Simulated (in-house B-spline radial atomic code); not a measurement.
# Rf²⁺: a fraction of an electron removed from 7s, part 2 of 2

Aim: the energy of Rf²⁺ as a fraction of an electron is removed from 7s, to see how far it bends away from a straight line.

Calculated with an in-house B-spline radial atomic code; scalar-relativistic (X2C) CAM-B3LYP, spin-polarised. Aim: the energy of Rf²⁺ as a fraction of an electron is removed from 7s, to see how far it bends away from a straight line. The steps go on from the part before.

### Step 9. 0.63 electron removed from 7s

The run's settings:

```ini
Z = 104
electrons = 101.37
configuration = [Rn] 5f14 7s1.37
hamiltonian = x2c
method = camb3lyp
spin_polarised = True
nucleus = fermi
rms_radius = 5.953235317554127
mass_number = 267
atomic_mass = 267.121787
speed_of_light = 137.035999084
```

Main fields:

```text
{
  "status": "converged",
  "scf [iteration, energy, orbital gradient]": [
    [1, -38524.8741966, 2.39],
    [2, -38528.5624541, 0.266],
    [3, -38528.9327906, 0.0911],
    [4, -38528.9624634, 0.037],
    [5, -38528.9650469, 0.00922],
    [6, -38528.9654692, 0.00243],
    [7, -38528.9655552, 0.00107],
    [8, -38528.9655874, 1.54e-05],
    [9, -38528.9655874, 2.53e-06],
    [10, -38528.9655874, 1.27e-07]
  ],
  "energy [hartree]": {"total": -38528.9655874, "kinetic": 51185.0834481, "nuclear": -103158.044182, "coulomb": 14061.9938636, "exact_exchange": -123.377248398, "xc": -494.621469097},
  "orbitals [hartree, bohr; first row names the columns]": [
    ["name", "occ", "eps", "<r>"],
    ["1s up", 1.0, -5770.7491, 0.010219],
    ["1s down", 1.0, -5770.7483, 0.010219],
    ["2s up", 1.0, -1135.3749, 0.045936],
    ["2s down", 1.0, -1135.3745, 0.045936],
    ["2p up", 3.0, -906.60616, 0.044685],
    ["2p down", 3.0, -906.60594, 0.044685],
    ["3s up", 1.0, -298.99803, 0.12131],
    ["3s down", 1.0, -298.99763, 0.12131],
    ["3p up", 3.0, -236.84003, 0.12785],
    ["3p down", 3.0, -236.83983, 0.12785],
    ["3d up", 5.0, -188.11581, 0.11859],
    ["3d down", 5.0, -188.11564, 0.11859],
    ["4s up", 1.0, -82.56731, 0.26126],
    ["4s down", 1.0, -82.566714, 0.26126],
    ["4p up", 3.0, -62.206007, 0.28535],
    ["4p down", 3.0, -62.20562, 0.28535],
    ["4d up", 5.0, -43.834837, 0.29681],
    ["4d down", 5.0, -43.834471, 0.29681],
    ["5s up", 1.0, -20.441753, 0.52672],
    ["5s down", 1.0, -20.440758, 0.52673],
    ["5p up", 3.0, -13.770743, 0.59701],
    ["5p down", 3.0, -13.770092, 0.59699],
    ["4f up", 7.0, -26.466451, 0.28526],
    ["4f down", 7.0, -26.466153, 0.28526],
    ["5d up", 5.0, -7.377569, 0.6901],
    ["5d down", 5.0, -7.3767741, 0.69007],
    ["6s up", 1.0, -3.9156049, 1.1453],
    ["6s down", 1.0, -3.9122284, 1.1456],
    ["6p up", 3.0, -2.2826274, 1.4316],
    ["6p down", 3.0, -2.2776262, 1.4273],
    ["5f up", 7.0, -1.6974818, 0.93411],
    ["5f down", 7.0, -1.6961693, 0.9334],
    ["7s up", 1.0, -1.0076023, 2.7637],
    ["7s down", 0.37, -0.89029505, 2.8125]
  ],
  "sum_r [bohr^k]": {"-1": 1062.898, "1": 51.05344, "2": 54.87486},
  "energy_minus_base [hartree]": 0.538185679
}
```

It took 3.8 s on 1 thread, shared host.

### Step 10. 0.87 electron removed from 7s

The settings differ from step 9 so:

```diff
@@ -1,4 +1,4 @@
 Z = 104
-electrons = 101.37
-configuration = [Rn] 5f14 7s1.37
+electrons = 101.13
+configuration = [Rn] 5f14 7s1.13
 hamiltonian = x2c
```

Main fields:

```text
{
  "status": "converged",
  "scf [iteration, energy, orbital gradient]": [
    [1, -38524.4315197, 2.38],
    [2, -38528.3737549, 0.26],
    [3, -38528.713065, 0.0945],
    [4, -38528.7449236, 0.0369],
    [5, -38528.7479137, 0.00871],
    [6, -38528.7483856, 0.00152],
    [7, -38528.7483977, 0.000162],
    [8, -38528.7483984, 3.85e-05],
    [9, -38528.7483984, 3.02e-06],
    [10, -38528.7483984, 3.27e-07]
  ],
  "energy [hartree]": {"total": -38528.7483984, "kinetic": 51184.7523417, "nuclear": -103148.85197, "coulomb": 14053.3009549, "exact_exchange": -123.365469645, "xc": -494.584255219},
  "orbitals [hartree, bohr; first row names the columns]": [
    ["name", "occ", "eps", "<r>"],
    ["1s up", 1.0, -5770.8365, 0.010219],
    ["1s down", 1.0, -5770.8353, 0.010219],
    ["2s up", 1.0, -1135.4615, 0.045936],
    ["2s down", 1.0, -1135.4609, 0.045936],
    ["2p up", 3.0, -906.6927, 0.044685],
    ["2p down", 3.0, -906.69239, 0.044685],
    ["3s up", 1.0, -299.08422, 0.12131],
    ["3s down", 1.0, -299.08366, 0.12131],
    ["3p up", 3.0, -236.92619, 0.12785],
    ["3p down", 3.0, -236.92591, 0.12785],
    ["3d up", 5.0, -188.20197, 0.11859],
    ["3d down", 5.0, -188.20173, 0.11859],
    ["4s up", 1.0, -82.653479, 0.26126],
    ["4s down", 1.0, -82.65264, 0.26126],
    ["4p up", 3.0, -62.292161, 0.28535],
    ["4p down", 3.0, -62.291614, 0.28535],
    ["4d up", 5.0, -43.920978, 0.29681],
    ["4d down", 5.0, -43.920462, 0.29681],
    ["5s up", 1.0, -20.527848, 0.52672],
    ["5s down", 1.0, -20.526443, 0.52673],
    ["5p up", 3.0, -13.856825, 0.59701],
    ["5p down", 3.0, -13.855899, 0.59698],
    ["4f up", 7.0, -26.552564, 0.28526],
    ["4f down", 7.0, -26.552143, 0.28526],
    ["5d up", 5.0, -7.4636681, 0.6901],
    ["5d down", 5.0, -7.4625389, 0.69006],
    ["6s up", 1.0, -4.0014656, 1.1451],
    ["6s down", 1.0, -3.9966881, 1.1456],
    ["6p up", 3.0, -2.3675099, 1.4304],
    ["6p down", 3.0, -2.3605611, 1.4248],
    ["5f up", 7.0, -1.7833415, 0.93368],
    ["5f down", 7.0, -1.7814877, 0.93274],
    ["7s up", 1.0, -1.0803967, 2.7325],
    ["7s down", 0.13, -0.92016923, 2.7996]
  ],
  "sum_r [bohr^k]": {"-1": 1062.809, "1": 50.32604, "2": 52.48359},
  "energy_minus_base [hartree]": 0.755374629
}
```

It took 3.8 s on 1 thread, shared host.

### Step 11. 0.89 electron removed from 7s

The settings differ from step 10 so:

```diff
@@ -1,4 +1,4 @@
 Z = 104
-electrons = 101.13
-configuration = [Rn] 5f14 7s1.13
+electrons = 101.11
+configuration = [Rn] 5f14 7s1.11
 hamiltonian = x2c
```

Main fields:

```text
{
  "status": "converged",
  "scf [iteration, energy, orbital gradient]": [
    [1, -38524.3875992, 2.38],
    [2, -38528.3514112, 0.259],
    [3, -38528.6941815, 0.0948],
    [4, -38528.7264494, 0.0369],
    [5, -38528.7294774, 0.00868],
    [6, -38528.7299562, 0.00145],
    [7, -38528.7299683, 4.55e-05],
    [8, -38528.7299683, 4.31e-05],
    [9, -38528.7299683, 3.21e-06],
    [10, -38528.7299683, 3.3e-07]
  ],
  "energy [hartree]": {"total": -38528.7299683, "kinetic": 51184.724187, "nuclear": -103148.081284, "coulomb": 14052.5732016, "exact_exchange": -123.364932575, "xc": -494.581140518},
  "orbitals [hartree, bohr; first row names the columns]": [
    ["name", "occ", "eps", "<r>"],
    ["1s up", 1.0, -5770.8438, 0.010219],
    ["1s down", 1.0, -5770.8426, 0.010219],
    ["2s up", 1.0, -1135.4688, 0.045936],
    ["2s down", 1.0, -1135.4681, 0.045936],
    ["2p up", 3.0, -906.69995, 0.044685],
    ["2p down", 3.0, -906.69964, 0.044685],
    ["3s up", 1.0, -299.09144, 0.12131],
    ["3s down", 1.0, -299.09087, 0.12131],
    ["3p up", 3.0, -236.93342, 0.12785],
    ["3p down", 3.0, -236.93312, 0.12785],
    ["3d up", 5.0, -188.2092, 0.11859],
    ["3d down", 5.0, -188.20895, 0.11859],
    ["4s up", 1.0, -82.660702, 0.26126],
    ["4s down", 1.0, -82.659842, 0.26126],
    ["4p up", 3.0, -62.299382, 0.28535],
    ["4p down", 3.0, -62.298821, 0.28535],
    ["4d up", 5.0, -43.928199, 0.29681],
    ["4d down", 5.0, -43.927669, 0.29681],
    ["5s up", 1.0, -20.535064, 0.52672],
    ["5s down", 1.0, -20.533623, 0.52673],
    ["5p up", 3.0, -13.86404, 0.59701],
    ["5p down", 3.0, -13.86309, 0.59698],
    ["4f up", 7.0, -26.559782, 0.28526],
    ["4f down", 7.0, -26.55935, 0.28526],
    ["5d up", 5.0, -7.4708846, 0.6901],
    ["5d down", 5.0, -7.4697262, 0.69005],
    ["6s up", 1.0, -4.0086598, 1.145],
    ["6s down", 1.0, -4.0037621, 1.1456],
    ["6p up", 3.0, -2.3746177, 1.4303],
    ["6p down", 3.0, -2.3675092, 1.4246],
    ["5f up", 7.0, -1.7905366, 0.93364],
    ["5f down", 7.0, -1.7886366, 0.93268],
    ["7s up", 1.0, -1.0864866, 2.7299],
    ["7s down", 0.11, -0.92284914, 2.7987]
  ],
  "sum_r [bohr^k]": {"-1": 1062.802, "1": 50.26577, "2": 52.2867},
  "energy_minus_base [hartree]": 0.77380474
}
```

It took 3.8 s on 1 thread, shared host.

### Step 12. 1 electron removed from 7s

The settings differ from step 11 so:

```diff
@@ -1,4 +1,4 @@
 Z = 104
-electrons = 101.11
-configuration = [Rn] 5f14 7s1.11
+electrons = 101.0
+configuration = [Rn] 5f14 7s1
 hamiltonian = x2c
```

Main fields:

```text
{
  "status": "converged",
  "scf [iteration, energy, orbital gradient]": [
    [1, -38524.1224586, 2.38],
    [2, -38528.2064256, 0.255],
    [3, -38528.5886567, 0.0965],
    [4, -38528.6238007, 0.037],
    [5, -38528.6270581, 0.00855],
    [6, -38528.6275816, 0.00107],
    [7, -38528.6275968, 0.000639],
    [8, -38528.6276087, 2.2e-05],
    [9, -38528.6276087, 3.98e-06],
    [10, -38528.6276087, 2.91e-07]
  ],
  "energy [hartree]": {"total": -38528.6276087, "kinetic": 51184.5677449, "nuclear": -103143.828722, "coulomb": 14048.5604424, "exact_exchange": -123.363196129, "xc": -494.563877583},
  "orbitals [hartree, bohr; first row names the columns]": [
    ["name", "occ", "eps", "<r>"],
    ["1s up", 1.0, -5770.8842, 0.010219],
    ["1s down", 1.0, -5770.8828, 0.010219],
    ["2s up", 1.0, -1135.5088, 0.045936],
    ["2s down", 1.0, -1135.5081, 0.045936],
    ["2p up", 3.0, -906.73998, 0.044685],
    ["2p down", 3.0, -906.73962, 0.044685],
    ["3s up", 1.0, -299.1313, 0.12131],
    ["3s down", 1.0, -299.13065, 0.12131],
    ["3p up", 3.0, -236.97327, 0.12785],
    ["3p down", 3.0, -236.97293, 0.12785],
    ["3d up", 5.0, -188.24904, 0.11859],
    ["3d down", 5.0, -188.24876, 0.11859],
    ["4s up", 1.0, -82.700551, 0.26126],
    ["4s down", 1.0, -82.699575, 0.26126],
    ["4p up", 3.0, -62.339224, 0.28535],
    ["4p down", 3.0, -62.338586, 0.28535],
    ["4d up", 5.0, -43.968035, 0.29681],
    ["4d down", 5.0, -43.967433, 0.29681],
    ["5s up", 1.0, -20.574879, 0.52672],
    ["5s down", 1.0, -20.573239, 0.52674],
    ["5p up", 3.0, -13.903849, 0.59701],
    ["5p down", 3.0, -13.902761, 0.59698],
    ["4f up", 7.0, -26.599604, 0.28526],
    ["4f down", 7.0, -26.599112, 0.28526],
    ["5d up", 5.0, -7.5106997, 0.69009],
    ["5d down", 5.0, -7.5093753, 0.69005],
    ["6s up", 1.0, -4.0483405, 1.1449],
    ["6s down", 1.0, -4.0427729, 1.1455],
    ["6p up", 3.0, -2.4138055, 1.4297],
    ["6p down", 3.0, -2.4058385, 1.4235],
    ["5f up", 7.0, -1.8302273, 0.93343],
    ["5f down", 7.0, -1.8280716, 0.93241],
    ["7s up", 1.0, -1.1200836, 2.7159]
  ],
  "sum_r [bohr^k]": {"-1": 1062.76, "1": 49.93524, "2": 51.21016},
  "energy_minus_base [hartree]": 0.876164347
}
```

Wall time 3.7 s (1 thread, shared host).

### Step 13. Results

The summary covers parts 1 to 2.

| fraction | energy change (eV) | less the straight line (eV) | level 7s down (eV) | sum of <r²> (bohr²) |
| --- | --- | --- | --- | --- |
| 0 | 0.0000 | 0.0000 | -22.288 | 61.426 |
| 0.02 | 0.4464 | -0.0305 | -22.348 | 61.211 |
| 0.21 | 4.7468 | -0.2600 | -22.920 | 59.195 |
| 0.26 | 5.8966 | -0.3022 | -23.072 | 58.671 |
| 0.46 | 10.5724 | -0.3948 | -23.688 | 56.602 |
| 0.5 | 11.5224 | -0.3985 | -23.813 | 56.193 |
| 0.59 | 13.6783 | -0.3883 | -24.098 | 55.279 |
| 0.63 | 14.6448 | -0.3755 | -24.226 | 54.875 |
| 0.87 | 20.5548 | -0.1874 | -25.039 | 52.484 |
| 0.89 | 21.0563 | -0.1628 | -25.112 | 52.287 |
| 1 | 23.8416 | 0.0000 | empty | 51.210 |

What this shows: From fraction 0 to 1 the energy changes by 23.842 eV. It sags under the straight line by up to 0.40 eV (at 0.5); exact theory is straight between whole electron numbers, so this convex bend is an error (delocalisation) that favours fractional charges. Slater's transition state, the slope from the orbital energy at fraction 0.5 (Janak's theorem), gives 23.813 eV for the whole step. The tabulated ionisation energy is 23.84 ± 0.04 eV (tabulated theoretical; NIST Atomic Spectra Database), so the whole step is off by +0.00 eV, and minus the highest level at fraction 0 (22.288 eV) by -1.55 eV. Spin-orbit coupling is left out.
